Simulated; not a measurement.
# CH₃AlFNS: trial inputs and their diagnosis

Aim: try 3 inputs for CH₃AlFNS as typed, read how each ends, and find what has to change.

The runs use an electronic-structure code, Gaussian basis; the settings change from run to run.

## 1. The relaxed structure

The geometry comes from an earlier relaxation with PBE0-D4 in a triple-zeta def2 set; it is a stationary point, not always the lowest conformer.

8 atoms, charge 0, spin multiplicity 1.

Atoms are counted from 1 here; the program's logs count them from 0.

Bond lengths: F1–C2 1.391 Å, C2–S3 1.805 Å, C2–N4 1.435 Å, C2–Al5 1.926 Å, S3–H6 1.343 Å, N4–Al5 1.744 Å, N4–H7 1.011 Å, Al5–H8 1.569 Å. Angles: F1–C2–S3 108.3°, F1–C2–N4 113.5°, F1–C2–Al5 122.2°, S3–C2–N4 112.6°, S3–C2–Al5 127.7°, N4–C2–Al5 60.4°, C2–S3–H6 96.6°, C2–N4–Al5 73.9°, C2–N4–H7 120.8°, Al5–N4–H7 164.9°, C2–Al5–N4 45.7°, C2–Al5–H8 169.9°, N4–Al5–H8 144.4°.

Geometry (Å):

```xyz
8
charge 0, multiplicity 1
F    -1.1047    0.8644    1.0541
C    -0.0921    0.2384    0.3337
S     1.4766    1.0171    0.7696
N    -0.3255    0.2206   -1.0819
Al   -0.3616   -1.4439   -0.5642
H     1.3426    0.8984    2.1001
H    -0.2942    1.0739   -1.6229
H    -0.5487   -2.9259   -1.0444
```

## 2. Try 1

Input file in.yaml:

```yaml
crystal:
  periodic: [false, false, false]
  atoms:
    - {symbol: F, position_ang: [-1.104719, 0.864431, 1.054134]}
    - {symbol: C, position_ang: [-0.092107, 0.238393, 0.333748]}
    - {symbol: S, position_ang: [1.476561, 1.017065, 0.769566]}
    - {symbol: N, position_ang: [-0.325463, 0.220562, -1.081886]}
    - {symbol: Al, position_ang: [-0.361610, -1.443929, -0.564186]}
    - {symbol: H, position_ang: [1.342586, 0.898403, 2.100125]}
    - {symbol: H, position_ang: [-0.294223, 1.073925, -1.622927]}
    - {symbol: H, position_ang: [-0.804719, 1.164431, 1.104134]}
basis:
  gaussian: {orbitals: cc-pVTZ}
hamiltonian: {xc: {name: RPBE}}
output: {forces: true}
```

Command:

```console
> dft run in.yaml --threads 2 --pin off --events-out ev --progress --plain --max-ram 4352MiB
```

The log of the run, shortened:

```text
Functional definition: RPBE
  name "RPBE"
  cite "Hammer, Hansen & Nørskov, Phys. Rev. B 59, 7413 (1999) doi:10.1103/PhysRevB.59.7413"
  cite "Perdew, Burke & Ernzerhof, Phys. Rev. Lett. 77, 3865 (1996) doi:10.1103/PhysRevLett.77.3865"
[...]
1206 factors; their error is unknown
[...]
mean field -22684.32276691 eV, -833.6334856978 hartree, gradient 5.3e-5 eV, S^2 0.000000; 0 other end points of the search recorded, 0 dependent functions left out
[...]
reference -22684.32280414 eV, -833.6334870657 hartree; 27, 27 occupied and 173, 173 virtual orbitals, 1206 factors
Total energy: -22684.32280414 eV, -833.6334870657 hartree
Atom 0 at    -1.104719     0.864431     1.054134 Å, force  -208.651854  -201.861397   -31.162883 eV/Å
Atom 1 at    -0.092107     0.238393     0.333748 Å, force     6.708960    -5.336050    -7.111826 eV/Å
Atom 2 at     1.476561     1.017065     0.769566 Å, force    -0.504326     0.903036     0.049807 eV/Å
Atom 3 at    -0.325463     0.220562    -1.081886 Å, force    -0.192054     2.480245     1.450734 eV/Å
Atom 4 at    -0.361610    -1.443929    -0.564186 Å, force    -0.424904    -4.713796    -0.238097 eV/Å
Atom 5 at     1.342586     0.898403     2.100125 Å, force     0.290138    -0.219833     0.622689 eV/Å
Atom 6 at    -0.294223     1.073925    -1.622927 Å, force     0.249673     0.397764    -0.297253 eV/Å
Atom 7 at    -0.804719     1.164431     1.104134 Å, force   202.524367   208.350030    36.686828 eV/Å
Dipole moment:    -0.147039     1.087493     0.558392 e Å
```

It took 3.8 s on 2 threads of Arm Neoverse V1, shared host.

**Diagnosis.** The run converged, but a converged run isn't a right one. One atom was put on top of another. The shortest distance is 0.43 Å (F1–H8), against 1.01 Å in the relaxed molecule. Its energy is no property of the relaxed molecule. Cure: restore the atom's position.

## 3. Try 2

Input file in.yaml:

```yaml
crystal:
  periodic: [false, false, false]
  atoms:
    - {symbol: F, position_ang: [-1.156382, 0.779564, 1.012308]}
    - {symbol: C, position_ang: [-0.327978, 0.075736, 0.417107]}
    - {symbol: S, position_ang: [1.545421, 1.024113, 0.880125]}
    - {symbol: N, position_ang: [-0.349760, 0.318624, -1.197928]}
    - {symbol: Al, position_ang: [-0.428103, -1.400004, -0.652754]}
    - {symbol: H, position_ang: [1.197360, 0.925155, 1.997688]}
    - {symbol: H, position_ang: [-0.267680, 1.069721, -1.622931]}
    - {symbol: H, position_ang: [-0.607044, -3.002359, -1.102885]}
basis:
  gaussian: {orbitals: def2-SVP}
hamiltonian: {xc: {name: wB97M-V}, dispersion: rvv10}
```

Same command.

The log of the run:

```text
Error: invalid value for `hamiltonian.dispersion`: this functional's text states its nonlocal part
```

It took 0.05 s on 2 threads of Arm Neoverse V1, shared host.

Diagnosis: Refused before any calculation. The dispersion term doesn't go with the functional. Its coordinates are also moved off the relaxed structure. Cure: leave the dispersion key out, since this functional holds its own nonlocal correlation.

## 4. Try 3

Input file in.yaml:

```yaml
crystal:
  periodic: [false, false, false]
  atoms:
    - {symbol: F, position_ang: [-1.104719, 0.864431, 1.054134]}
    - {symbol: C, position_ang: [-0.092107, 0.238393, 0.333748]}
    - {symbol: S, position_ang: [1.476561, 1.017065, 0.769566]}
    - {symbol: N, position_ang: [-0.325463, 0.220562, -1.081886]}
    - {symbol: Al, position_ang: [-0.361610, -1.443929, -0.564186]}
    - {symbol: Xx, position_ang: [1.342586, 0.898403, 2.100125]}
    - {symbol: H, position_ang: [-0.294223, 1.073925, -1.622927]}
    - {symbol: H, position_ang: [-0.548725, -2.925850, -1.044374]}
basis:
  gaussian: {orbitals: 6-31G, final_grid: {core_spheres: 5, valence_spheres: 4, degree: 11}}
total_charge: 1
magnetization: {spin_polarized: true, initial_magnetization: 1}
hamiltonian: {xc: {name: PBE0-DH}}
scf: {lower_state_search: light}
```

The command is unchanged.

The log of the run:

```text
Error: YAML parse error: error: line 9 column 16: `Xx` is not an element symbol (H … Og, case-exact)
  --> <input>:9:16
   |
 7 |     - {symbol: N, position_ang: [-0.325463, 0.220562, -1.081886]}
 8 |     - {symbol: Al, position_ang: [-0.361610, -1.443929, -0.564186]}
 9 |     - {symbol: Xx, position_ang: [1.342586, 0.898403, 2.100125]}
   |                ^ `Xx` is not an element symbol (H … Og, case-exact)
10 |     - {symbol: H, position_ang: [-0.294223, 1.073925, -1.622927]}
11 |     - {symbol: H, position_ang: [-0.548725, -2.925850, -1.044374]}
   |
```

It took 0.05 s on 2 threads of Arm Neoverse V1, shared host.

What is wrong: The program refused the input. An element symbol is wrong. It also asks for charge 1 and multiplicity 2, another species or state than the molecule above. Fix: correct the symbol, and set charge and spin to those of the species named.

## 5. How the tries ended

| try | level | ended | cause | time |
| --- | --- | --- | --- | --- |
| 1 | RPBE/cc-pVTZ | converged | one atom was put on top of another | 3.8 s |
| 2 | wB97M-V/def2-SVP | refused | the dispersion term doesn't go with the functional | 0.05 s |
| 3 | PBE0-DH/6-31G | refused | an element symbol is wrong | 0.05 s |

1 converged, 2 refused. A refusal costs next to no computing time. The dangerous case is the input that converges on a wrong geometry, charge, spin, basis or grid: often only a look at the input shows it.
